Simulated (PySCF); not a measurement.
# Solver options tried on Cd⁺, part 2 of 2

PySCF 2.14.0; each run moves one setting of the base script, with the edits that it forces. Earlier steps stand in the parts before.

### Step 6. Smearing width 0.001 hartree

Edit 4 changes smearing width: none → 0.001 hartree.

The input, input.py:

```python
from pyscf import gto, dft, scf

mol = gto.M(
    atom='Cd 0 0 0',
    basis='def2-tzvpp',
    ecp={'Cd': 'def2-tzvpp'},
    charge=1,
    spin=1,
    verbose=4,
)
mf = dft.UKS(mol, xc='camb3lyp')
mf = scf.addons.smearing_(mf, sigma=0.001, method='fermi')
mf.kernel()
mf.mulliken_pop()
mf.dip_moment()
print('orbital energies (hartree):', [e[max(0, n-3):n+3].round(4) for e, n in zip(mf.mo_energy, mol.nelec)])
```

Launch:

```sh
> python input.py
```

Output:

```text
PySCF version 2.14.0

[INPUT] verbose = 4
[INPUT] num. atoms = 1
[INPUT] num. electrons = 19
[INPUT] charge = 1
[INPUT] spin (= nelec alpha-beta = 2S) = 1
[INPUT] symmetry False subgroup None
[INPUT] Mole.unit = angstrom
[INPUT] Symbol           X                Y                Z      unit          X                Y                Z       unit  Magmom
[INPUT]  1 Cd     0.000000000000   0.000000000000   0.000000000000 AA    0.000000000000   0.000000000000   0.000000000000 Bohr   0.0

nuclear repulsion = 0
number of shells = 16
number of NR pGTOs = 81
number of NR cGTOs = 56
basis = def2-tzvpp
ecp = {'Cd': 'def2-tzvpp'}

******** <class 'pyscf.scf.smearing.SmearingUKS'> ********
method = SmearingUKS
initial guess = minao
damping factor = 0
level_shift factor = 0
DIIS = <class 'pyscf.scf.diis.CDIIS'>
diis_start_cycle = 1
diis_space = 8
diis_damp = 0
SCF conv_tol = 1e-09
SCF conv_tol_grad = None
SCF max_cycles = 50
direct_scf = True
direct_scf_tol = 1e-13
number electrons alpha = 10  beta = 9
XC library pyscf.dft.libxc version 7.0.0
    S. Lehtola, C. Steigemann, M. J.T. Oliveira, and M. A.L. Marques.,  SoftwareX 7, 1–5 (2018)
XC functionals = camb3lyp
    T. Yanai, D. P. Tew, and N. C. Handy.,  Chem. Phys. Lett. 393, 51 (2004)
radial grids:
    Treutler-Ahlrichs [JCP 102, 346 (1995); DOI:10.1063/1.469408] (M4) radial grids

becke partition: Becke, JCP 88, 2547 (1988); DOI:10.1063/1.454033
pruning grids: <function nwchem_prune>
grids dens level: 3
symmetrized grids: False
atomic radii adjust function: <function treutler_atomic_radii_adjust>
small_rho_cutoff = 0
Set gradient conv threshold to 3.16228e-05
tot grids = 22392
init E= -155.410149805878
    sigma = 0.001  Optimized mu = -0.916168770812  entropy = 1.38629436112
    Total E(T) = -166.400493380924  Free energy = -166.401879675286  E0 = -166.401186528105
cycle= 1 E= -166.400493380924  delta_E=  -11  |g|= 3.34  |ddm|= 3.63
    sigma = 0.001  Optimized mu = -0.372268161506  entropy = 1.38629456563
    Total E(T) = -166.136737946208  Free energy = -166.138124240774  E0 = -166.137431093491
cycle= 2 E= -166.136737946208  delta_E= 0.264  |g|= 3.33  |ddm|= 2.33
    sigma = 0.001  Optimized mu = -0.493132139752  entropy = 1.38629436112
    Total E(T) = -167.372427661011  Free energy = -167.373813955372  E0 = -167.373120808192
cycle= 3 E= -167.372427661011  delta_E= -1.24  |g|= 0.0794  |ddm|= 1.09
    sigma = 0.001  Optimized mu = -0.477772003935  entropy = 1.38629436112
    Total E(T) = -167.373122347674  Free energy = -167.374508642035  E0 = -167.373815494854
cycle= 4 E= -167.373122347674  delta_E= -0.000695  |g|= 0.0127  |ddm|= 0.0761
    sigma = 0.001  Optimized mu = -0.479953903427  entropy = 1.38629436112
    Total E(T) = -167.373137058395  Free energy = -167.374523352756  E0 = -167.373830205575
cycle= 5 E= -167.373137058395  delta_E= -1.47e-05  |g|= 0.000308  |ddm|= 0.00489
    sigma = 0.001  Optimized mu = -0.480039746674  entropy = 1.38629435673
    Total E(T) = -167.373137084026  Free energy = -167.374523378382  E0 = -167.373830231204
cycle= 6 E= -167.373137084026  delta_E= -2.56e-08  |g|= 4.42e-05  |ddm|= 0.000485
    sigma = 0.001  Optimized mu = -0.480039985151  entropy = 1.38628322773
    Total E(T) = -167.373137607085  Free energy = -167.374523890313  E0 = -167.373830748699
cycle= 7 E= -167.373137607085  delta_E= -5.23e-07  |g|= 0.00013  |ddm|= 0.003
    sigma = 0.001  Optimized mu = -0.480039984624  entropy = 1.38629435393
    Total E(T) = -167.373137084361  Free energy = -167.374523378715  E0 = -167.373830231538
cycle= 8 E= -167.373137084361  delta_E= 5.23e-07  |g|= 3.34e-06  |ddm|= 0.00298
    sigma = 0.001  Optimized mu = -0.480040031463  entropy = 1.38629436112
    Total E(T) = -167.373137084024  Free energy = -167.374523378385  E0 = -167.373830231204
cycle= 9 E= -167.373137084024  delta_E= 3.38e-10  |g|= 4.6e-08  |ddm|= 7.77e-05
    sigma = 0.001  Optimized mu = -0.480040039036  entropy = 1.3862943611
    Total E(T) = -167.373137084025  Free energy = -167.374523378386  E0 = -167.373830231205
Extra cycle  E= -167.373137084025  delta_E= -1.05e-12  |g|= 1.92e-07  |ddm|= 4.3e-06
converged SCF energy = -167.373137084025  <S^2> = 3.5527137e-15  2S+1 = 1
 ** Mulliken pop       alpha | beta **
pop of  0 Cd 4s        0.01846 | 0.01846
pop of  0 Cd 5s       -0.21783 | -0.21783
pop of  0 Cd 6s        0.82547 | 0.82547
pop of  0 Cd 7s        0.37231 | 0.37231
pop of  0 Cd 8s        0.39115 | 0.39115
pop of  0 Cd 9s        0.11044 | 0.11043
pop of  0 Cd 4px       0.86976 | 0.86976
pop of  0 Cd 4py       0.86976 | 0.86976
pop of  0 Cd 4pz       0.86976 | 0.86976
pop of  0 Cd 5px       0.12674 | 0.12674
pop of  0 Cd 5py       0.12674 | 0.12674
pop of  0 Cd 5pz       0.12674 | 0.12674
pop of  0 Cd 6px       0.00371 | 0.00371
pop of  0 Cd 6py       0.00371 | 0.00371
pop of  0 Cd 6pz       0.00371 | 0.00371
pop of  0 Cd 7px      -0.00020 | -0.00020
pop of  0 Cd 7py      -0.00020 | -0.00020
pop of  0 Cd 7pz      -0.00020 | -0.00020
pop of  0 Cd 4dxy      0.59514 | 0.59514
pop of  0 Cd 4dyz      0.59514 | 0.59514
pop of  0 Cd 4dz^2     0.59514 | 0.59514
pop of  0 Cd 4dxz      0.59514 | 0.59514
pop of  0 Cd 4dx2-y2    0.59514 | 0.59514
pop of  0 Cd 5dxy      0.32655 | 0.32655
pop of  0 Cd 5dyz      0.32655 | 0.32655
pop of  0 Cd 5dz^2     0.32655 | 0.32655
pop of  0 Cd 5dxz      0.32655 | 0.32655
pop of  0 Cd 5dx2-y2    0.32655 | 0.32655
pop of  0 Cd 6dxy      0.07832 | 0.07832
pop of  0 Cd 6dyz      0.07832 | 0.07832
pop of  0 Cd 6dz^2     0.07832 | 0.07832
pop of  0 Cd 6dxz      0.07832 | 0.07832
pop of  0 Cd 6dx2-y2    0.07832 | 0.07832
pop of  0 Cd 4f-3      0.00000 | 0.00000
pop of  0 Cd 4f-2      0.00000 | 0.00000
pop of  0 Cd 4f-1      0.00000 | 0.00000
pop of  0 Cd 4f+0      0.00000 | 0.00000
pop of  0 Cd 4f+1      0.00000 | 0.00000
pop of  0 Cd 4f+2      0.00000 | 0.00000
pop of  0 Cd 4f+3      0.00000 | 0.00000
pop of  0 Cd 5f-3      0.00000 | 0.00000
pop of  0 Cd 5f-2      0.00000 | 0.00000
pop of  0 Cd 5f-1      0.00000 | 0.00000
pop of  0 Cd 5f+0      0.00000 | 0.00000
pop of  0 Cd 5f+1      0.00000 | 0.00000
pop of  0 Cd 5f+2      0.00000 | 0.00000
pop of  0 Cd 5f+3      0.00000 | 0.00000
pop of  0 Cd 5g-4      0.00000 | 0.00000
pop of  0 Cd 5g-3      0.00000 | 0.00000
pop of  0 Cd 5g-2     -0.00000 | -0.00000
pop of  0 Cd 5g-1      0.00000 | 0.00000
pop of  0 Cd 5g+0      0.00000 | 0.00000
pop of  0 Cd 5g+1      0.00000 | 0.00000
pop of  0 Cd 5g+2      0.00000 | 0.00000
pop of  0 Cd 5g+3      0.00000 | 0.00000
pop of  0 Cd 5g+4      0.00000 | 0.00000
In total             9.50000 | 9.50000
 ** Mulliken atomic charges   ( Nelec_alpha | Nelec_beta ) **
charge of  0Cd =      1.00000  (     9.50000      9.50000 )

WARN: System has nonzero charge 1; the dipole moment is origin-dependent.
Location of origin: [0. 0. 0.]

Dipole moment(X, Y, Z, Debye):  0.00000,  0.00000,  0.00000
orbital energies (hartree): [array([-0.888 , -0.888 , -0.48  , -0.2132, -0.2132, -0.2132]), array([-0.888 , -0.888 , -0.888 , -0.48  , -0.2132, -0.2132])]
```

It took 2.5 s on 1 thread, shared host.

This run: E(SCF) = -167.373137 Eh, 9 cycles, ⟨S²⟩ = 0.000.

Smearing with one chemical potential does not keep the typed spin. The energy is that at the smeared occupations, without the entropy term. Smearing with one chemical potential need not keep the typed spin, and ⟨S²⟩ has no meaning at fractional occupations. Both spins end with the same levels: the smearing has lost the typed open shell.

### Step 7. Comparison

The summary covers parts 1 to 2.

| run | E(SCF) (hartree) | from base (eV) | cycles | gap, α spin (eV) |
| --- | --- | --- | --- | --- |
| base | -167.420504 | 0 | 8 | 9.54 |
| damping 0.2 | -167.420504 | 0.0000 | 12 | 9.54 |
| damping 0.8 | -167.420504 | 0.0000 | 13 | 9.54 |
| point-group symmetry on | -167.420504 | 0.0000 | 8 | 9.54 |
| smearing width 0.001 hartree | -167.373137 | not comparable | 9 | n/a |

Wall time on 1 thread, shared host, start-up included: base 2.3 s; damping 0.2 2.9 s; damping 0.8 3 s; point-group symmetry on 2.3 s; smearing width 0.001 hartree 2.5 s.

Distance from each run's final energy (log10 hartree) by cycle:

| run | cycle 1 | cycle 2 | cycle 3 | cycle 5 | cycle 8 | cycle 12 |
| --- | --- | --- | --- | --- | --- | --- |
| base | 0.0 | 0.1 | -3.0 | -6.5 | < -11 | done |
| damping 0.2 | 0.0 | -0.6 | -1.1 | -2.1 | -3.1 | < -11 |
| damping 0.8 | 0.0 | -0.3 | -0.7 | -1.4 | -2.3 | -10.7 |
| point-group symmetry on | 0.0 | 0.1 | -3.0 | -6.5 | < -11 | done |
| smearing width 0.001 hartree | 0.0 | 0.1 | -3.1 | -7.6 | -9.5 | done |

In words: With damping 0.2 or damping 0.8 or point-group symmetry on the SCF ends at the base energy. The base needs 8 cycles and the run with damping 0.8 needs 13.
